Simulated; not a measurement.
# AlN: a point defect seen from the nuclei (Sb on an N site), part 3 of 3

How do the nuclei near a point defect see it? The defect is Sb on an N site in AlN (cell charge 0), first unrelaxed. The cell is a supercell built from an entry of the Crystallography Open Database (COD) (the entry's cell lengths or inner coordinates differ somewhat from later room-temperature determinations). Planned: a single point, then a relaxation, then a check of chi_scale.

DFT, PBE, plane-wave PAW, default files, scalar-relativistic, as far as a step names no other. Earlier steps stand in the parts before.

### 4 Settings changed: scf.initial_density.chi_scale = 0.0

The COD entry's cell or inner coordinates are ideal or old and differ from later refinements, so a difference from it is no clean test against experiment.

input.yaml

```yaml
crystal:
  lattice:
    - [6.226, 0.0, 0.0]
    - [-3.113, 5.391874164, 0.0]
    - [0.0, 0.0, 9.962]
  atoms:
    - { symbol: Al, position: [0.1666666666, 0.3333333334, 0.0] }
    - { symbol: Al, position: [0.1666666666, 0.3333333334, 0.5] }
    - { symbol: Al, position: [0.1666666666, 0.8333333334, 0.0] }
    - { symbol: Al, position: [0.1666666666, 0.8333333334, 0.5] }
    - { symbol: Al, position: [0.6666666666, 0.3333333334, 0.0] }
    - { symbol: Al, position: [0.6666666666, 0.3333333334, 0.5] }
    - { symbol: Al, position: [0.6666666666, 0.8333333334, 0.0] }
    - { symbol: Al, position: [0.6666666666, 0.8333333334, 0.5] }
    - { symbol: Al, position: [0.3333333334, 0.1666666666, 0.25] }
    - { symbol: Al, position: [0.3333333334, 0.1666666666, 0.75] }
    - { symbol: Al, position: [0.3333333334, 0.6666666666, 0.25] }
    - { symbol: Al, position: [0.3333333334, 0.6666666666, 0.75] }
    - { symbol: Al, position: [0.8333333334, 0.1666666666, 0.25] }
    - { symbol: Al, position: [0.8333333334, 0.1666666666, 0.75] }
    - { symbol: Al, position: [0.8333333334, 0.6666666666, 0.25] }
    - { symbol: Al, position: [0.8333333334, 0.6666666666, 0.75] }
    - { symbol: Sb, position: [0.1666666666, 0.3333333334, 0.19] }
    - { symbol: "N", position: [0.1666666666, 0.3333333334, 0.69] }
    - { symbol: "N", position: [0.1666666666, 0.8333333334, 0.19] }
    - { symbol: "N", position: [0.1666666666, 0.8333333334, 0.69] }
    - { symbol: "N", position: [0.6666666666, 0.3333333334, 0.19] }
    - { symbol: "N", position: [0.6666666666, 0.3333333334, 0.69] }
    - { symbol: "N", position: [0.6666666666, 0.8333333334, 0.19] }
    - { symbol: "N", position: [0.6666666666, 0.8333333334, 0.69] }
    - { symbol: "N", position: [0.3333333334, 0.1666666666, 0.44] }
    - { symbol: "N", position: [0.3333333334, 0.1666666666, 0.94] }
    - { symbol: "N", position: [0.3333333334, 0.6666666666, 0.44] }
    - { symbol: "N", position: [0.3333333334, 0.6666666666, 0.94] }
    - { symbol: "N", position: [0.8333333334, 0.1666666666, 0.44] }
    - { symbol: "N", position: [0.8333333334, 0.1666666666, 0.94] }
    - { symbol: "N", position: [0.8333333334, 0.6666666666, 0.44] }
    - { symbol: "N", position: [0.8333333334, 0.6666666666, 0.94] }
kpoints:
  mp_grid: { grid: [4, 4, 2] }
scf:
  occupations: { method: fermi_dirac, width: 0.01 }
  initial_density: { chi_scale: 0.0 }
hamiltonian:
  xc: pbe
  pseudopotentials: { kind: paw }
output:
  forces: true
  stress: true
  populations: true
  efg:
    quadrupole_moments_barn: { Al: 0.1466, Sb: -0.543, "N": 0.02044 }
    contact_densities: true
```

On the command line:

```console
dft run input.yaml --threads 1 --pin off --max-ram 3072MiB --backend cpu --events-out ev --progress --plain --runs-dir out
```

The log of the run:

```text
Warning: RAYON_NUM_THREADS=1 ignored (pool sized by the plan → 1); use --threads N
Sb: output.efg is read without spin–orbit coupling, which moves field gradients at and beside such atoms by some per cent and up to a factor of two; PAW files take it under magnetization.noncollinear and magnetization.spin_orbit
Engine: dft, aarch64-unknown-linux-gnu
Pseudopotentials: kind: paw
Pseudopotential: Al, paw, valence charge 3, recommended cutoff 420 eV (normal), Al.paw
Pseudopotential: Sb, paw, valence charge 15, recommended cutoff 420 eV (normal), Sb.paw
Pseudopotential: N, paw, valence charge 5, recommended cutoff 420 eV (normal), N.paw
Functional definition: PBE
  parameter kappa = 0.804
  parameter beta = 0.06672455060314922
  exchange = pbe_x(kappa = kappa, mu = beta*pi^2/3)
  correlation = pbe_c(beta = beta)
Crystal: 32 atoms, lattice volume = 334.422 Å³
Basis set: ecut = 420 eV, 6537 PW (Γ), exchange–correlation on 90×90×144 points (8 copies of the dense FFT grid, shifted against one another)
Bands: 101, of which v1, the nominal top of the filled ones, is band 69 counted from 1 (68 counted from 0)
Symmetry: 6 space group operations
Space group: P3m1 (ITA 156), of the structure as read, at distance tolerance 6.9e-5 Å
k-points: 8 of 32 (time reversal used)
Non-local potential: Al, projectors of the file, l = 0: 2, l = 1: 2, l = 2: 1
Non-local potential: Sb, projectors of the file, l = 0: 2, l = 1: 2, l = 2: 2, l = 3: 2
Non-local potential: N, projectors of the file, l = 0: 2, l = 1: 2, l = 2: 1
PAW form: soft (Blöchl's): semilocal exchange-correlation on the pseudo side does not see the compensation charge
PAW one-centre angular grid: Al, 110 points (default); XC on 64 Gauss nodes
PAW one-centre angular grid: Sb, 590 points (default); XC on 64 Gauss nodes
PAW one-centre angular grid: N, 110 points (default); XC on 64 Gauss nodes
Initial density: superposition of atomic densities (chi_scale 0, normalization cell)
Initial wavefunctions: pseudopotential atomic-orbital guess
Functional: x = pbe(κ = 0.804, μ = 0.2195149727645171), c = pbe(β = 0.06672455060314922)
SCF iter   1: F=—  HF=-20899.824694 eV  |F-HF|=—  |Δ(HF+E_count)|=         —  Δρ=1.73e-1  dr2=1.18e2  ethr=3.10e-3  ⟨swp⟩=6.1  Hψ=3541  notcnv=0  defer=102
preconditioner: auto → Resta (q_TF=auto, 2.354 Å⁻¹)  ε∞=3.5  [insulator: Δε(μ)=4.396 eV  Ē_g=14.427 eV  σ=0.010 eV  W_gap=1.00  n_scr=72 (ndim 8)  ℏωp=23.0 eV  f_vac=0.000  D(μ)=0.00/eV (n_scr^D=0)  ε∞_Penn≈3.5]
SCF iter   2: F=—  HF=-20865.550868 eV  |F-HF|=—  |Δ(HF+E_count)|=    3.43e1  Δρ=5.25e-2  dr2=5.33e0  ethr=3.10e-3  ⟨swp⟩=3.5  Hψ=1820  notcnv=0  defer=208
SCF iter   3: F=—  HF=-20864.600124 eV  |F-HF|=—  |Δ(HF+E_count)|=   9.51e-1  Δρ=2.82e-2  dr2=1.61e0  ethr=3.10e-3  ⟨swp⟩=2.0  Hψ=978  notcnv=0  defer=208
SCF iter   4: F=—  HF=-20864.403534 eV  |F-HF|=—  |Δ(HF+E_count)|=   1.97e-1  Δρ=2.13e-3  dr2=1.36e-2  ethr=1.16e-3  ⟨swp⟩=2.2  Hψ=650  notcnv=0  defer=208
SCF iter   5: F=—  HF=-20864.413965 eV  |F-HF|=—  |Δ(HF+E_count)|=   1.04e-2  Δρ=6.60e-4  dr2=1.44e-3  ethr=9.88e-6  ⟨swp⟩=3.2  Hψ=1250  notcnv=0  defer=208
SCF iter   6: F=—  HF=-20864.413921 eV  |F-HF|=—  |Δ(HF+E_count)|=   4.42e-5  Δρ=1.74e-4  dr2=9.50e-5  ethr=1.04e-6  ⟨swp⟩=2.0  Hψ=1200  notcnv=0  defer=208
SCF iter   7: F=—  HF=-20864.412015 eV  |F-HF|=—  |Δ(HF+E_count)|=   1.91e-3  Δρ=3.68e-5  dr2=4.49e-6  ethr=6.89e-8  ⟨swp⟩=2.0  Hψ=1360  notcnv=0  defer=208
SCF iter   8: F=—  HF=-20864.412016 eV  |F-HF|=—  |Δ(HF+E_count)|=   1.17e-6  Δρ=8.86e-6  dr2=2.54e-7  ethr=3.25e-9  ⟨swp⟩=2.0  Hψ=1142  notcnv=0  defer=208
SCF iter   9: F=-20864.412016 eV  HF=-20864.412016 eV  |F-HF|=1.07e-8  |Δ(HF+E_count)|=   5.14e-9  Δρ=2.73e-6  dr2=2.14e-8  ethr=7.25e-11  ⟨swp⟩=17.1  Hψ=5529  notcnv=0
SCF 1 converged in 9 iterations: F = -20864.412016 eV  dr2 = 2.14e-8
SCF converged after 9 iterations
Free energy (F): -20864.412016 eV
Harris-Foulkes:  -20864.412016 eV  (|F-HF|=1.07e-8)
Internal energy: -20864.412016 eV  (E = F + TS)
E sigma→0 (E₀):  -20864.412016 eV
Fermi energy:    10.473410 eV
--- Per-component energies (eV) ---
  E_band       = 154.970167
  E_kinetic    = 2670.376750
  E_local      = -5334.636352  (includes V_loc(G=0)·N_el)
  E_nonlocal   = 1219.207295
  E_hartree    = 2109.273632
  E_xc         = -1723.432228
  E_vxc        = -1767.434582  (∫ρ·V_xc dr)
  E_paw        = -13975.192698  (= ΣΔE_a)
  E_vpaw       = -851.091069  (= ΣTr[D̂ρ^β])
  E_aug_tail   = 0.001453  (compensation charges beyond the density's cutoff)
  E_ewald      = -5830.009868
  E_smearing   = -0.000000  (= −TS)
  E_closure    = -0.000000  (closes the sum)
  Σ components = -20864.412016   (vs F -20864.412016, Δ=0.00e0)
--- Forces (eV/Å), atoms counted from 1 ---
  atom   1  Al    -0.00000000    -0.00000000   -19.39354201
  atom   2  Al    -0.00000000    -0.00000000     0.20543549
  atom   3  Al     0.02739941     0.01581906    -0.21871294
  atom   4  Al     0.06232826     0.03598524    -0.07374598
  atom   5  Al    -0.00000000    -0.03163812    -0.21871294
  atom   6  Al    -0.00000000    -0.07197048    -0.07374598
  atom   7  Al    -0.02739941     0.01581906    -0.21871294
  atom   8  Al    -0.06232826     0.03598524    -0.07374598
  atom   9  Al    15.73223802    -9.08301186     5.99447493
  atom  10  Al     0.04409219    -0.02545664    -0.16627823
  atom  11  Al     0.00000000    18.16602371     5.99447493
  atom  12  Al     0.00000000     0.05091328    -0.16627823
  atom  13  Al   -15.73223802    -9.08301186     5.99447493
  atom  14  Al    -0.04409219    -0.02545664    -0.16627823
  atom  15  Al     0.00000000     0.00000000    -0.05419048
  atom  16  Al     0.00000000     0.00000000    -0.17538525
  atom  17  Sb     0.00000000     0.00000000     1.03217823
  atom  18  N     -0.00000000    -0.00000000     0.13827686
  atom  19  N      0.10839273     0.06258057     0.14508266
  atom  20  N     -0.04269661    -0.02465090     0.14301657
  atom  21  N     -0.00000000    -0.12516114     0.14508266
  atom  22  N     -0.00000000     0.04930179     0.14301657
  atom  23  N     -0.10839273     0.06258057     0.14508266
  atom  24  N      0.04269661    -0.02465090     0.14301657
  atom  25  N      0.26345154    -0.15210382     0.46217216
  atom  26  N      0.17542204    -0.10127996    -0.28942925
  atom  27  N      0.00000000     0.30420763     0.46217216
  atom  28  N      0.00000000     0.20255993    -0.28942925
  atom  29  N     -0.26345154    -0.15210382     0.46217216
  atom  30  N     -0.17542204    -0.10127996    -0.28942925
  atom  31  N      0.00000000     0.00000000     0.08016494
  atom  32  N      0.00000000     0.00000000     0.17696399
  max |Σ_I F_I| component: 3.58e-4 eV/Å
--- Stress (GPa, compression-positive) ---
       29.676202       0.000000       0.000000
        0.000000      29.676202       0.000000
        0.000000       0.000000      31.387038
  P = ⅓ Tr σ = 30.2465 GPa (302.465 kbar)
--- PAW observables at the nuclei: V_zz in 10²¹ V/m², potentials from the cell's mean, atoms counted from 1 ---
  atom   1  Al V_zz =    -4.120937   η = 0.0000   by run symmetry: allowed   C_q = -14.6078 MHz
            electrostatic potential = -1233.011391 V   contact ρ = 10084.693989 e/Å³
  atom   2  Al V_zz =    +0.306683   η = 0.0000   by run symmetry: allowed   C_q = +1.0871 MHz
            electrostatic potential = -1232.450708 V   contact ρ = 10081.675196 e/Å³
  atom   3  Al V_zz =    +0.253251   η = 0.0282   by run symmetry: allowed   C_q = +0.8977 MHz
            electrostatic potential = -1232.414730 V   contact ρ = 10081.562563 e/Å³
  atom   4  Al V_zz =    +0.270909   η = 0.2641   by run symmetry: allowed   C_q = +0.9603 MHz
            electrostatic potential = -1232.464489 V   contact ρ = 10081.550855 e/Å³
  atom   5  Al V_zz =    +0.253251   η = 0.0282   by run symmetry: allowed   C_q = +0.8977 MHz
            electrostatic potential = -1232.414730 V   contact ρ = 10081.562563 e/Å³
  atom   6  Al V_zz =    +0.270909   η = 0.2641   by run symmetry: allowed   C_q = +0.9603 MHz
            electrostatic potential = -1232.464489 V   contact ρ = 10081.550855 e/Å³
  atom   7  Al V_zz =    +0.253251   η = 0.0282   by run symmetry: allowed   C_q = +0.8977 MHz
            electrostatic potential = -1232.414730 V   contact ρ = 10081.562563 e/Å³
  atom   8  Al V_zz =    +0.270909   η = 0.2641   by run symmetry: allowed   C_q = +0.9603 MHz
            electrostatic potential = -1232.464489 V   contact ρ = 10081.550855 e/Å³
  atom   9  Al V_zz =    -4.300478   η = 0.1079   by run symmetry: allowed   C_q = -15.2442 MHz
            electrostatic potential = -1233.084949 V   contact ρ = 10084.897793 e/Å³
  atom  10  Al V_zz =    +0.228709   η = 0.0180   by run symmetry: allowed   C_q = +0.8107 MHz
            electrostatic potential = -1232.479274 V   contact ρ = 10081.585570 e/Å³
  atom  11  Al V_zz =    -4.300478   η = 0.1079   by run symmetry: allowed   C_q = -15.2442 MHz
            electrostatic potential = -1233.084949 V   contact ρ = 10084.897800 e/Å³
  atom  12  Al V_zz =    +0.228709   η = 0.0180   by run symmetry: allowed   C_q = +0.8107 MHz
            electrostatic potential = -1232.479274 V   contact ρ = 10081.585570 e/Å³
  atom  13  Al V_zz =    -4.300478   η = 0.1079   by run symmetry: allowed   C_q = -15.2442 MHz
            electrostatic potential = -1233.084949 V   contact ρ = 10084.897793 e/Å³
  atom  14  Al V_zz =    +0.228709   η = 0.0180   by run symmetry: allowed   C_q = +0.8107 MHz
            electrostatic potential = -1232.479274 V   contact ρ = 10081.585570 e/Å³
  atom  15  Al V_zz =    +0.213206   η = 0.0000   by run symmetry: allowed   C_q = +0.7558 MHz
            electrostatic potential = -1232.421933 V   contact ρ = 10081.601959 e/Å³
  atom  16  Al V_zz =    +0.295598   η = 0.0000   by run symmetry: allowed   C_q = +1.0478 MHz
            electrostatic potential = -1232.463882 V   contact ρ = 10081.575395 e/Å³
  atom  17  Sb V_zz =    +1.679761   η = 0.0000   by run symmetry: allowed   C_q = -22.0547 MHz
            electrostatic potential = -8409.698155 V   contact ρ = 1350106.035276 e/Å³
  atom  18  N  V_zz =    -0.020217   η = 0.0000   by run symmetry: allowed   C_q = -0.0100 MHz
            electrostatic potential = -517.829431 V   contact ρ = 1412.644240 e/Å³
  atom  19  N  V_zz =    -0.679052   η = 0.1281   by run symmetry: allowed   C_q = -0.3356 MHz
            electrostatic potential = -517.893737 V   contact ρ = 1412.790459 e/Å³
  atom  20  N  V_zz =    -0.040486   η = 0.7977   by run symmetry: allowed   C_q = -0.0200 MHz
            electrostatic potential = -517.853144 V   contact ρ = 1412.656041 e/Å³
  atom  21  N  V_zz =    -0.679052   η = 0.1281   by run symmetry: allowed   C_q = -0.3356 MHz
            electrostatic potential = -517.893737 V   contact ρ = 1412.790459 e/Å³
  atom  22  N  V_zz =    -0.040486   η = 0.7977   by run symmetry: allowed   C_q = -0.0200 MHz
            electrostatic potential = -517.853144 V   contact ρ = 1412.656041 e/Å³
  atom  23  N  V_zz =    -0.679052   η = 0.1281   by run symmetry: allowed   C_q = -0.3356 MHz
            electrostatic potential = -517.893737 V   contact ρ = 1412.790459 e/Å³
  atom  24  N  V_zz =    -0.040486   η = 0.7977   by run symmetry: allowed   C_q = -0.0200 MHz
            electrostatic potential = -517.853144 V   contact ρ = 1412.656041 e/Å³
  atom  25  N  V_zz =    -0.413213   η = 0.0652   by run symmetry: allowed   C_q = -0.2042 MHz
            electrostatic potential = -517.882786 V   contact ρ = 1412.738878 e/Å³
  atom  26  N  V_zz =    -0.442555   η = 0.2816   by run symmetry: allowed   C_q = -0.2187 MHz
            electrostatic potential = -517.861198 V   contact ρ = 1412.763424 e/Å³
  atom  27  N  V_zz =    -0.413213   η = 0.0652   by run symmetry: allowed   C_q = -0.2042 MHz
            electrostatic potential = -517.882786 V   contact ρ = 1412.738878 e/Å³
  atom  28  N  V_zz =    -0.442555   η = 0.2816   by run symmetry: allowed   C_q = -0.2187 MHz
            electrostatic potential = -517.861198 V   contact ρ = 1412.763424 e/Å³
  atom  29  N  V_zz =    -0.413213   η = 0.0652   by run symmetry: allowed   C_q = -0.2042 MHz
            electrostatic potential = -517.882786 V   contact ρ = 1412.738878 e/Å³
  atom  30  N  V_zz =    -0.442555   η = 0.2816   by run symmetry: allowed   C_q = -0.2187 MHz
            electrostatic potential = -517.861198 V   contact ρ = 1412.763424 e/Å³
  atom  31  N  V_zz =    -0.064929   η = 0.0000   by run symmetry: allowed   C_q = -0.0321 MHz
            electrostatic potential = -517.817552 V   contact ρ = 1412.639841 e/Å³
  atom  32  N  V_zz =    -0.080326   η = 0.0000   by run symmetry: allowed   C_q = -0.0397 MHz
            electrostatic potential = -517.793526 V   contact ρ = 1412.652102 e/Å³
--- Band table (eV; the first three rows and the last of 8) ---
  k-point 0: bands = ["-20.7776", "-20.7698", "-20.7698", "-20.5413", "-20.5413", "-7.2020", "-6.2786", "-6.2525", "-5.1823", "-5.1823", "-5.1102", "-4.9661", "-4.8096", "-4.8035", "-4.8035", "-4.7928", "-4.7928", "-4.5842", "-4.4829", "-4.4829", "-2.8702", "1.6997", "1.7476", "1.7476", "2.3093", "2.4335", "2.4335", "2.4477", "2.5801", "2.5801", "2.6814", "3.7990", "3.7990", "3.9485", "4.5236", "4.6487", "4.6487", "4.6955", "4.8996", "5.8925", "5.9785", "5.9785", "6.1803", "6.1803", "6.3295", "6.5112", "6.5681", "6.5681", "6.5901", "6.5987", "6.5987", "6.6775", "6.6775", "6.7420", "6.7420", "6.7441", "7.0583", "7.2320", "7.2320", "7.3439", "7.4205", "7.4205", "7.4974", "7.4974", "7.7453", "7.7453", "8.3074", "8.5700", "8.5700", "12.4667", "12.5876", "12.5876", "13.0278", "13.0278", "13.2606", "13.4850", "13.6571", "13.6571", "13.7066", "13.7066", "13.8702", "14.0928", "14.5857", "14.6882", "15.1950", "15.9802", "15.9802", "16.6909", "16.9376", "16.9376", "17.0738", "17.0808", "17.0808", "17.7195", "18.0718", "18.2216", "18.3322", "18.3322", "18.4807", "18.6138", "18.6138"]
[... 3 lines left out ...]
--- Löwdin populations: 32 sites ---
  site symbol       q [e]
     0     Al      2.0688
     1     Al      1.9172
     2     Al      1.9081
     3     Al      1.9034
     4     Al      1.9081
     5     Al      1.9034
     6     Al      1.9081
     7     Al      1.9034
     8     Al      2.0655
     9     Al      1.9038
    10     Al      2.0655
    11     Al      1.9038
    12     Al      2.0655
    13     Al      1.9038
    14     Al      1.9071
    15     Al      1.9031
    16     Sb     15.2761
    17      N      6.0324
    18      N      6.0336
    19      N      6.0330
    20      N      6.0336
    21      N      6.0330
    22      N      6.0336
    23      N      6.0330
    24      N      6.0345
    25      N      6.0321
    26      N      6.0345
    27      N      6.0321
    28      N      6.0345
    29      N      6.0321
    30      N      6.0337
    31      N      6.0331
  spilling = 0.007875 (of n_electrons = 138.000000)
```

Wall time 43 s (1 thread of Arm Neoverse V1, shared host); peak memory 0.65 GiB.

The run ends with gap on the mesh 3.80 eV, largest force 19.394 eV/Å, pressure 30.2 GPa.

Against step 2 (V_zz in 10²¹ V/m²; 10 of 16 rows, with the four largest changes of size):

```csv
site,atoms,"V_zz, PBE","V_zz, chi_scale 0.0","η, PBE","η, chi_scale 0.0"
Sb,17,1.68,1.68,0.00,0.00
Al1,1,-4.12,-4.12,0.00,0.00
Al9,"9, 11, 13",-4.30,-4.30,0.11,0.11
N25,"25, 27, 29",-0.41,-0.41,0.07,0.07
N26,"26, 28, 30",-0.44,-0.44,0.28,0.28
Al2,2,0.31,0.31,0.00,0.00
N19,"19, 21, 23",-0.68,-0.68,0.13,0.13
Al3,"3, 5, 7",0.25,0.25,0.03,0.03
Al15,15,0.21,0.21,0.00,0.00
Al16,16,0.30,0.30,0.00,0.00
```

The sizes of the gradients above 0.15 moved by less than 0.1 % at any site. The free energy stayed within 0.1 meV/atom.

### 5 From gradients to spectra (values of step 3)

²⁷Al (I = 5/2, Q = 146.6 mb) in zero field: pure quadrupole lines, for atoms at rest. Strengths are squared matrix elements for a powder, against the strongest line of the same site.

```csv
site,count,line (MHz),strength
Al9,3,0.526,1.00
Al9,3,0.556,0.97
Al9,3,1.08,0.06
Al1,1,1.44,1.00
Al1,1,2.88,0.63
Al2,1,1.27,1.00
Al2,1,2.54,0.63
Al3,3,0.713,1.00
Al3,3,0.766,0.96
Al3,3,1.48,0.06
Al15,1,0.628,1.00
Al15,1,1.26,0.62
Al16,1,0.155,1.00
Al16,1,0.310,0.63
```

### 6 Results

The summary covers parts 1 to 3.

| quantity | value |
| --- | --- |
| state (step 3) | gap on the mesh 0.73 eV, largest force 0.021 eV/Å, pressure 19.2 GPa |
| V_zz by site, step 3 (10²¹ V/m²) | Sb 12.85, Al9 0.59, Al1 2.70, N26 -2.58, N19 -3.85, Al2 2.39, Al3 -0.81, N25 -1.40, … |
| largest C_Q in size, step 3 | 169 MHz, ¹²¹Sb at Sb |
| step 3 (ions relaxed) against step 2 | over a factor of two in the median, over a factor of two at the site that moves most (small gradients counted from 0.15; N18, -0.020 to 1.22), with a change of sign at Al1, Al9, Al3 and others |
| step 4 (scf.initial_density.chi_scale = 0.0) against step 2, before relaxation | less than 0.1 % at any site |

The largest gradient sits at Sb (4 Al at 2.29–2.35 Å). The runs allow no spin. The relaxation kept the symmetry P3m1, so a distorted place of lower energy may have been missed. Moves of at most 0.76 Å on relaxation changed gradients by over a factor of two in size (gradients over 0.15 counted), so at some sites the starting positions were a poor guide. The highest ²⁷Al quadrupole line lies at 2.88 MHz, for nuclei at rest; thermal motion mostly lowers such lines a little. The defect repeats with the cell of 32 atoms, so it feels its images: sites between two images don't show the values beside a lone defect, and zeros or small values of η there can come from the images' arrangement. Al and N carry a gradient in the pure host already, so the values there aren't the defect's effect alone. The relaxation keeps the site symmetry 3m of the start, so the impurity can move only along its axis; a start off the site could end lower. In separate tests V_zz from these PAW files lay typically within 2 to 3 % of all-electron values, with misses above 10 % on Sb. With a gap of 0.7 eV on this mesh, small gradients can still move by 0.1 × 10²¹ V/m² or more as the k-mesh gets denser. The cell keeps the host's lattice, where the PBE pressure is 19 GPa. The gap, too, lacks spin–orbit coupling.

The gaps are Kohn-Sham values of a semilocal functional, not quasiparticle or optical gaps. Such gaps usually fall short of the measured ones; spin-orbit coupling, left out here, narrows gaps with Sb, so the two errors partly cancel.
